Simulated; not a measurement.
**Rh: scans of the energy surface**

Aim: for Rh, compute the harmonic modes and freeze in mode 4 at growing amplitude.

Computed with an electronic-structure code (DFT PBEsol, scalar-relativistic, plane waves, PAW, unless a step's input says otherwise).

2 further runs of the same task are left out: 2 that didn't finish. Runs told in other sessions of the task aren't counted.

## (1) The starting structure

It takes space group Fm-3m (No. 225, cubic). The conventional cell has a = 3.803 Å, b = 3.803 Å, c = 3.803 Å, α = 90.00°, β = 90.00°, γ = 90.00°. Rh (site symmetry m-3m) has 12 Rh at 2.69 Å in its first shell of neighbours.

As a file:

```cif
data_structure
_symmetry_space_group_name_H-M 'Fm-3m'
_symmetry_Int_Tables_number 225
_cell_length_a 3.8031
_cell_length_b 3.8031
_cell_length_c 3.8031
_cell_angle_alpha 90.000
_cell_angle_beta 90.000
_cell_angle_gamma 90.000
_cell_volume 55.01
loop_
_atom_site_label
_atom_site_type_symbol
_atom_site_symmetry_multiplicity
_atom_site_Wyckoff_symbol
_atom_site_fract_x
_atom_site_fract_y
_atom_site_fract_z
_atom_site_occupancy
Rh1 Rh 4 a 0.00000 0.00000 0.00000 1
```

The cell is taken as given, not relaxed at this level.

## (2) The undisturbed cell

input.yaml

```yaml
crystal:
  lattice:
    - [0.0, -1.90155, -1.90155]
    - [0.0, 1.90155, -1.90155]
    - [3.8031, 0.0, 0.0]
  atoms:
    - { symbol: Rh, position: [0.5, 0.5, 0.5] }
    - { symbol: Rh, position: [0.0, 0.0, 0.0] }
basis:
  ecutwfc: 420
kpoints:
  mp_grid: { grid: [18, 18, 12] }
hamiltonian:
  xc: pbesol
scf:
  occupations: { method: gaussian, width: 0.15 }
output:
  forces: true
  stress: true
  eigenvalues: true
```

Command:

```console
$ dft run input.yaml --threads 2 --pin off --max-ram 5120MiB --backend cpu --events-out ev --progress --plain --runs-dir out
```

Standard output, shortened:

```text
Warning: RAYON_NUM_THREADS=2 ignored (pool sized by the plan → 2); use --threads N
[...]
Pseudopotentials: kind: paw
Pseudopotential: Rh, paw, valence charge 17, recommended cutoff 420 eV (normal), Rh.paw
Functional definition: PBEsol
[...]
Crystal: 2 atoms, lattice volume = 27.503 Å³
Basis set: ecut = 420 eV, 537 PW (Γ), exchange–correlation on 36×36×54 points (8 copies of the dense FFT grid, shifted against one another)
Bands: 21, of which v1, the nominal top of the filled ones, is band 17 counted from 1 (16 counted from 0)
Symmetry: 32 space group operations
Space group: Fm-3m (ITA 225), of the structure as read, at distance tolerance 3.0e-5 Å
k-points: 385 of 3888
[...]
SCF iter   6: F=-12677.498478 eV  HF=-12677.498478 eV  |F-HF|=8.00e-11  |Δ(HF+E_count)|=   3.73e-9  Δρ=1.45e-6  dr2=1.51e-10  ethr=4.68e-11  ⟨swp⟩=1.3  Hψ=25624  notcnv=0
[...]
SCF converged after 6 iterations
Free energy (F): -12677.498478 eV
[...]
E sigma→0 (E₀):  -12677.484233 eV
Entropy (-TS):   -0.028491 eV (-14.246 meV/atom)
Fermi energy:    22.235426 eV
[...]
--- Forces (eV/Å), atoms counted from 1 ---
  atom   1  Rh     0.00000000     0.00000000     0.00000000
  atom   2  Rh     0.00000000     0.00000000    -0.00000000
[...]
--- Stress (GPa, compression-positive) ---
       -5.190818      -0.000000       0.000000
       -0.000000      -5.058631       0.000000
        0.000000      -0.000000      -5.058631
  P = ⅓ Tr σ = -5.1027 GPa (-51.027 kbar)
--- Band table (eV; the first three rows and the last of 385) ---
[... band rows left out ...]
[...]
```

It took 5.2 s on 2 threads of Arm Neoverse V1, shared host; peak memory 0.5 GiB.

The cell is repeated 2 times, 2 atoms in all. Reference values: F = -12677.4985 eV; pressure -5.10 GPa; largest force 0.000 eV/Å; gap on the mesh none (metal).

## (3) Normal modes

Edit input.yaml of step 2 so:

```diff
@@ -17,4 +17,8 @@
 output:
-  forces: true
-  stress: true
   eigenvalues: true
+phonons:
+  method: fd
+  supercell: [1, 1, 1]
+  amplitude: 0.02
+  eigenvectors: true
+  dielectric: false
```

Command:

```console
$ dft run input.yaml --threads 2 --pin off --max-ram 5120MiB --backend cpu --events-out ev --progress --plain --runs-dir out
```

Standard output, shortened:

```text
Warning: RAYON_NUM_THREADS=2 ignored (pool sized by the plan → 2); use --threads N
[...]
[... 3 set-up lines as earlier in the session ...]
[...]
Crystal: 2 atoms, lattice volume = 27.503 Å³
Basis set: ecut = 420 eV, 537 PW (Γ), exchange–correlation on 36×36×54 points (8 copies of the dense FFT grid, shifted against one another)
[...]
  ASR residual: 4.554e-4 → 0.000e0 eV/Å²; symmetrization residual: 3.553e-15 eV/Å²
  largest component of a force at the reference: 5.1e-30 eV/Å
  ASR residual per site (eV/Å²): 4.55e-4 4.55e-4
  Γ frequencies (cm⁻¹): 0.00 0.00 0.00 182.50 182.50 223.41
  density of states and harmonic sums: on the 23×23×16 q-mesh, interpolated from the force constants of a 1×1×1 supercell (no non-analytic term)
  largest difference from the sums on the solved wave vectors: F 5.30e-1 eV, S 7.89e-4 and C_V 2.58e-4 eV/K
[...]
```

It took 32 s on 2 threads of Arm Neoverse V1, shared host; peak memory 0.75 GiB.

The modes, lowest first (cm⁻¹, without the LO–TO term): 1: 0, 2: 0, 3: 0, 4: 182, 5: 182, 6: 223. The cell doubles the primitive one, so its zone centre also holds the primitive cell's point q = (0, 1/2, 1/2). Three modes near zero are the rigid translations.

## (4) Setting up freezing in a mode

Mode 4 of the phonon run on this cell, counted from the lowest, is frozen in: each atom moves by x times its row below, so x is the largest displacement.

```
atom     ux      uy     uz
 Rh1  0.000   1.000  0.000
 Rh2  0.000  -1.000  0.000
```

## (5) x = -0.120 Å

input.yaml

```yaml
crystal:
  lattice:
    - [0.0, -1.90155, -1.90155]
    - [0.0, 1.90155, -1.90155]
    - [3.8031, 0.0, 0.0]
  atoms:
    - { symbol: Rh, position: [0.5315532066, 0.4684467934, 0.5] }
    - { symbol: Rh, position: [-0.0315532066, 0.0315532066, 0.0] }
basis:
  ecutwfc: 420
kpoints:
  mp_grid: { grid: [18, 18, 12] }
hamiltonian:
  xc: pbesol
scf:
  occupations: { method: gaussian, width: 0.15 }
output:
  forces: true
  stress: true
  eigenvalues: true
```

Command:

```console
$ dft run input.yaml --threads 2 --pin off --max-ram 5120MiB --backend cpu --events-out ev --progress --plain --runs-dir out
```

Standard output, shortened:

```text
Warning: RAYON_NUM_THREADS=2 ignored (pool sized by the plan → 2); use --threads N
[...]
[... 3 set-up lines as earlier in the session ...]
[...]
Crystal: 2 atoms, lattice volume = 27.503 Å³
Basis set: ecut = 420 eV, 537 PW (Γ), exchange–correlation on 36×36×54 points (8 copies of the dense FFT grid, shifted against one another)
[...]
Entropy (-TS):   -0.032796 eV (-16.398 meV/atom)
Fermi energy:    22.280880 eV
[...]
--- Forces (eV/Å), atoms counted from 1 ---
  atom   1  Rh     0.00000000     1.57954744     0.00000000
  atom   2  Rh     0.00000000    -1.57954744     0.00000000
[...]
--- Stress (GPa, compression-positive) ---
        2.213784       0.000000       0.000000
        0.000000       1.283768       0.000000
        0.000000       0.000000      -6.413490
  P = ⅓ Tr σ = -0.9720 GPa (-9.720 kbar)
--- Band table (eV; the first three rows and the last of 637) ---
[... band rows left out ...]
[...]
```

Wall time 8.9 s (2 threads of Arm Neoverse V1, shared host); peak memory 0.6 GiB.

## (6) The same system, input altered

Edit input.yaml of step 5 so:

```diff
@@ -16,5 +16,9 @@
   occupations: { method: gaussian, width: 0.15 }
+  max_iter: 50
 output:
   forces: true
+  eigenvalues: true
   stress: true
-  eigenvalues: true
+magnetization:
+  spin_polarized: true
+  initial_magnetization: 1
```

Command:

```console
$ dft run input.yaml --threads 2 --pin off --max-ram 5120MiB --backend cpu --events-out ev --progress --plain --runs-dir out
```

Standard output, shortened:

```text
Warning: RAYON_NUM_THREADS=2 ignored (pool sized by the plan → 2); use --threads N
[...]
[... 3 set-up lines as earlier in the session ...]
[...]
Crystal: 2 atoms, lattice volume = 27.503 Å³
Basis set: ecut = 420 eV, 537 PW (Γ), exchange–correlation on 36×36×54 points (8 copies of the dense FFT grid, shifted against one another)
Bands: 22, of which v1, the nominal top of the filled ones, is band 17 counted from 1 (16 counted from 0)
Symmetry: 8 space group operations
[...]
WARN: the starting moments were not kept: the SCF closed with an absolute magnetisation of 4.8e-6 μB, where they sum to 1 μB in size (2 sites). That is at most 0.1 of that sum. Measured as dr2_m measures the in/out step, that magnetisation stands 5.2e-12 eV from none, at or under the [...]
Free energy (F): -12677.312224 eV
[...]
E sigma→0 (E₀):  -12677.295826 eV
Entropy (-TS):   -0.032796 eV (-16.398 meV/atom)
Fermi energy:    22.280871 eV
[...]
--- Forces (eV/Å), atoms counted from 1 ---
  atom   1  Rh     0.00000000     1.57951728     0.00000000
  atom   2  Rh     0.00000000    -1.57951728     0.00000000
[...]
--- Stress (GPa, compression-positive) ---
        2.213680       0.000000       0.000000
        0.000000       1.283722       0.000000
        0.000000       0.000000      -6.413551
  P = ⅓ Tr σ = -0.9720 GPa (-9.720 kbar)
--- Band table (eV; the first three rows and the last of 1274) ---
[... band rows left out ...]
[...]
```

Run time: 27 s. Hardware: 2 threads of Arm Neoverse V1, shared host; peak memory 0.82 GiB.

## (7) Can this result be trusted?

The program finished normally, with warnings (seeded moment not kept). Its log warns: «the starting moments were not kept: the SCF closed with an absolute magnetisation of 4.8e-6 μB, where they sum to 1 μB in size (2 sites) ...»

In the input, magnetization.spin_polarized is true; magnetization.initial_magnetization is 1. A typed moment is only a start; here the run ends at the energy of the run without it (within 1 meV an atom), so the result stands.

No remedy is needed.

| run | ending | energy change | pressure (GPa) | gap (eV) | force (eV/Å) | cycles | time |
| --- | --- | --- | --- | --- | --- | --- | --- |
| step 5 | converged | 0 | -1.0 | 0.00 | 1.58 | 6 | 8.9 s |
| altered | converged | 0.0 meV/atom | -1.0 | 0.00 | 1.58 | 10 | 27 s |

With the changed spin polarisation the energy stays within 0.5 meV/atom: no moment survives, so both runs end on the same non-magnetic state.

## (8) At x = 0.090 Å

Edit input.yaml of step 5 so:

```diff
@@ -6,4 +6,4 @@
   atoms:
-    - { symbol: Rh, position: [0.5315532066, 0.4684467934, 0.5] }
-    - { symbol: Rh, position: [-0.0315532066, 0.0315532066, 0.0] }
+    - { symbol: Rh, position: [0.4763350951, 0.5236649049, 0.5] }
+    - { symbol: Rh, position: [0.0236649049, -0.0236649049, 0.0] }
 basis:
@@ -20 +20,5 @@
   eigenvalues: true
+  write_density: true
+  write_potential: true
+  elf: true
+  volumetric_format: npy
```

Command:

```console
$ dft run input.yaml --threads 2 --pin off --max-ram 5120MiB --backend cpu --events-out ev --progress --plain --runs-dir out
```

Standard output:

```text
Warning: RAYON_NUM_THREADS=2 ignored (pool sized by the plan → 2); use --threads N
Engine: dft, aarch64-unknown-linux-gnu
[... 3 set-up lines as earlier in the session ...]
  exchange = pbesol_x
  correlation = pbesol_c
Crystal: 2 atoms, lattice volume = 27.503 Å³
Basis set: ecut = 420 eV, 537 PW (Γ), exchange–correlation on 36×36×54 points (8 copies of the dense FFT grid, shifted against one another)
Bands: 21, of which v1, the nominal top of the filled ones, is band 17 counted from 1 (16 counted from 0)
[... 1 set-up line as earlier in the session ...]
Space group: Cmcm (ITA 63), of the structure as read, at distance tolerance 3.0e-5 Å
k-points: 637 of 3888
Non-local potential: Rh, projectors of the file, l = 0: 3, l = 1: 2, l = 2: 2, l = 3: 1
PAW form: soft (Blöchl's): semilocal exchange-correlation on the pseudo side does not see the compensation charge
PAW frozen core: Rh, regenerated for the run's functional, and the local potential with it (the file was generated under x = pbe(κ = 0.804, μ = 0.2195149727645171), c = pbe(β = 0.06672455060314922))
PAW one-centre angular grid: Rh, 590 points (default); XC on 64 Gauss nodes
Initial density: superposition of atomic densities (neutral atoms: chi_scale 0, normalization atom), corrected by the library's trained network
Initial wavefunctions: pseudopotential atomic-orbital guess
Functional: x = pbesol(κ = 0.804, μ = 0.12345679012345678), c = pbesol(β = 0.046)
SCF iter   1: F=—  HF=-12677.399527 eV  |F-HF|=—  |Δ(HF+E_count)|=         —  Δρ=9.92e-3  dr2=2.18e-2  ethr=1.77e-3  ⟨swp⟩=4.7  Hψ=50718  notcnv=0
preconditioner: auto → none  [metal: Δε(μ)=0.004 eV  Ē_g=7.542 eV  σ=0.150 eV  W_gap=0.01  n_scr=6 (ndim 8)  ℏωp=30.0 eV  f_vac=0.000  D(μ)=2.72/eV (n_scr^D=36)  sad-step TF]
SCF iter   2: F=—  HF=-12677.396438 eV  |F-HF|=—  |Δ(HF+E_count)|=   3.09e-3  Δρ=5.08e-3  dr2=5.71e-3  ethr=6.41e-5  ⟨swp⟩=2.0  Hψ=23748  notcnv=0
SCF iter   3: F=—  HF=-12677.394455 eV  |F-HF|=—  |Δ(HF+E_count)|=   1.98e-3  Δρ=3.99e-4  dr2=1.71e-5  ethr=1.68e-5  ⟨swp⟩=2.0  Hψ=18983  notcnv=0
SCF iter   4: F=—  HF=-12677.394523 eV  |F-HF|=—  |Δ(HF+E_count)|=   6.80e-5  Δρ=8.31e-5  dr2=4.15e-7  ethr=5.02e-8  ⟨swp⟩=2.3  Hψ=23558  notcnv=0
iter 5 did not close the SCF: its close was put off for the readings that it lacked (scf_convergence_deferred on its scf_iter line)
SCF iter   5: F=-12677.394523 eV  HF=-12677.394523 eV  |F-HF|=1.40e-8  |Δ(HF+E_count)|=   3.39e-8  Δρ=1.43e-5  dr2=2.29e-8  ethr=1.22e-9  ⟨swp⟩=2.1  Hψ=24296  notcnv=0
SCF iter   6: F=-12677.394523 eV  HF=-12677.394523 eV  |F-HF|=7.37e-10  |Δ(HF+E_count)|=   5.90e-9  Δρ=3.62e-6  dr2=1.23e-9  ethr=6.72e-11  ⟨swp⟩=5.0  Hψ=78371  notcnv=0
SCF 1 converged in 6 iterations: F = -12677.394523 eV  dr2 = 1.23e-9
SCF converged after 6 iterations
Free energy (F): -12677.394523 eV
Harris-Foulkes:  -12677.394523 eV  (|F-HF|=7.37e-10)
Internal energy: -12677.363669 eV  (E = F + TS)
E sigma→0 (E₀):  -12677.379096 eV
Entropy (-TS):   -0.030854 eV (-15.427 meV/atom)
Fermi energy:    22.262887 eV
--- Per-component energies (eV) ---
  E_band       = -175.488228
  E_kinetic    = 1146.547146
  E_local      = -3137.120638  (includes V_loc(G=0)·N_el)
  E_nonlocal   = 712.760128
  E_hartree    = 1100.771846
  E_xc         = -441.248349
  E_vxc        = -555.963796  (∫ρ·V_xc dr)
  E_paw        = -7047.645197  (= ΣΔE_a)
  E_vpaw       = -543.257152  (= ΣTr[D̂ρ^β])
  E_aug_tail   = 0.001650  (compensation charges beyond the density's cutoff)
  E_ewald      = -5011.982655
  E_core_change = 0.552399  (= ΣΔE_core)
  E_smearing   = -0.030854  (= −TS)
  E_closure    = -0.000000  (closes the sum)
  Σ components = -12677.394523   (vs F -12677.394523, Δ=0.00e0)
--- Forces (eV/Å), atoms counted from 1 ---
  atom   1  Rh     0.00000000    -1.16641943     0.00000000
  atom   2  Rh     0.00000000     1.16641943     0.00000000
  max |Σ_I F_I| component: 0.00e0 eV/Å
--- Stress (GPa, compression-positive) ---
       -1.040752       0.000000       0.000000
        0.000000      -1.434980       0.000000
        0.000000       0.000000      -5.867760
  P = ⅓ Tr σ = -2.7812 GPa (-27.812 kbar)
--- Band table (eV; the first three rows and the last of 637) ---
  k-point 0: bands = ["-56.5850", "-56.4234", "-24.8078", "-24.3466", "-24.3136", "-24.0662", "-24.0618", "-24.0571", "14.1935", "15.8839", "16.3002", "19.0638", "19.0642", "19.2279", "21.1320", "21.3485", "22.7382", "23.0429", "23.2574", "25.4267", "34.4022"]
  k-point 1: bands = ["-56.5823", "-56.4262", "-24.7966", "-24.3435", "-24.3093", "-24.0778", "-24.0662", "-24.0615", "14.2877", "15.9329", "16.3337", "18.9957", "19.1140", "19.2800", "21.0663", "21.3559", "22.7141", "22.9574", "23.1635", "25.0435", "34.8626"]
  k-point 2: bands = ["-56.5742", "-56.4343", "-24.7636", "-24.3356", "-24.2969", "-24.1107", "-24.0789", "-24.0742", "14.5641", "16.0726", "16.4340", "18.8030", "19.2615", "19.4345", "20.8637", "21.3943", "22.6438", "22.7131", "22.9026", "24.0972", "36.0260"]
  k-point 636: bands = ["-56.4286", "-56.4286", "-24.6137", "-24.6137", "-24.5380", "-24.5380", "-24.3062", "-24.3062", "17.1295", "17.1295", "18.3812", "18.3812", "18.3990", "18.3990", "21.1423", "21.1423", "23.2377", "23.2377", "31.2111", "31.2111", "31.8081"]
```

Wall time 12 s (2 threads of Arm Neoverse V1, shared host); peak memory 0.61 GiB.

The maps below are laid out on this run's own conventional cell (a, b, c = 3.803, 3.803, 3.803 Å).

Density in a lattice plane of the grid's cell (edges 3.80 and 3.80 Å, at 0.000 of the third edge), which holds Rh.

Values in e/Å³, 12 rows by 12 columns:
```
10.86  9.23  4.46  1.03  0.37  0.23  0.19  0.19  0.24  0.48  2.17  6.57
 4.50  3.77  1.75  0.61  0.38  0.32  0.30  0.26  0.26  0.35  0.88  2.57
 0.83  0.76  0.57  0.47  0.57  0.76  0.83  0.58  0.37  0.30  0.37  0.58
 0.30  0.32  0.38  0.61  1.75  3.77  4.50  2.57  0.88  0.35  0.26  0.26
 0.19  0.23  0.37  1.03  4.46  9.23 10.86  6.57  2.17  0.48  0.24  0.19
 0.17  0.21  0.39  1.40  6.43 12.79 14.75  9.32  3.16  0.57  0.25  0.17
 0.19  0.23  0.37  1.03  4.46  9.23 10.86  6.57  2.17  0.48  0.24  0.19
 0.30  0.32  0.38  0.61  1.75  3.77  4.50  2.57  0.88  0.35  0.26  0.26
 0.83  0.76  0.57  0.47  0.57  0.76  0.83  0.58  0.37  0.30  0.37  0.58
 4.50  3.77  1.75  0.61  0.38  0.32  0.30  0.26  0.26  0.35  0.88  2.57
10.86  9.23  4.46  1.03  0.37  0.23  0.19  0.19  0.24  0.48  2.17  6.57
14.75 12.79  6.43  1.40  0.39  0.21  0.17  0.17  0.25  0.57  3.16  9.32
```
Columns run along the first of these edges and rows up along the second, over one cell in 12 and 12 even steps from the bottom left corner. Atoms in the plane (fractional): Rh at (0.48, 0.50), Rh at (0.02, 0.00).

ELF in the same plane.

Ten even steps from ' ' (0.18) to '@' (0.78):
```
@@@@@@@@%%**--..                    ..--**%%@@@@
@@@@@@%%**==::..                      ::==**%%@@
%%%%##**==::........                    ::==**##
++++++--::..........              ..      ..--==
::::..................::::..        ..        ..
      ..........::--++++++==--..      ..        
      ........::==**##%%%%##**==::              
          ..::==**%%@@@@@@@@%%**==::            
          ..--**%%@@@@@@@@@@@@%%**--..          
          ..--**%%@@@@@@@@@@@@%%**--..          
          ..--**%%@@@@@@@@@@@@%%**--..          
          ..::==**%%@@@@@@@@%%**==::            
      ........::==**##%%%%##**==::              
      ..........::--++++++==--..      ..        
::::..................::::..        ..        ..
++++++--::..........              ..      ..--==
%%%%##**==::........                    ::==**##
@@@@@@%%**==::..                      ::==**%%@@
@@@@@@@@%%**--..                    ..--**%%@@@@
@@@@@@@@%%**--..                    ..--**%%@@@@
```
Columns run along the first of these edges and rows up along the second, over one cell in 24 and 20 even steps from the bottom left corner. Atoms in the plane (fractional): Rh at (0.48, 0.50), Rh at (0.02, 0.00).

Both are smooth fields of the valence electrons: close to the nuclei they are not physical.

(Continued in part 2 of 3.)
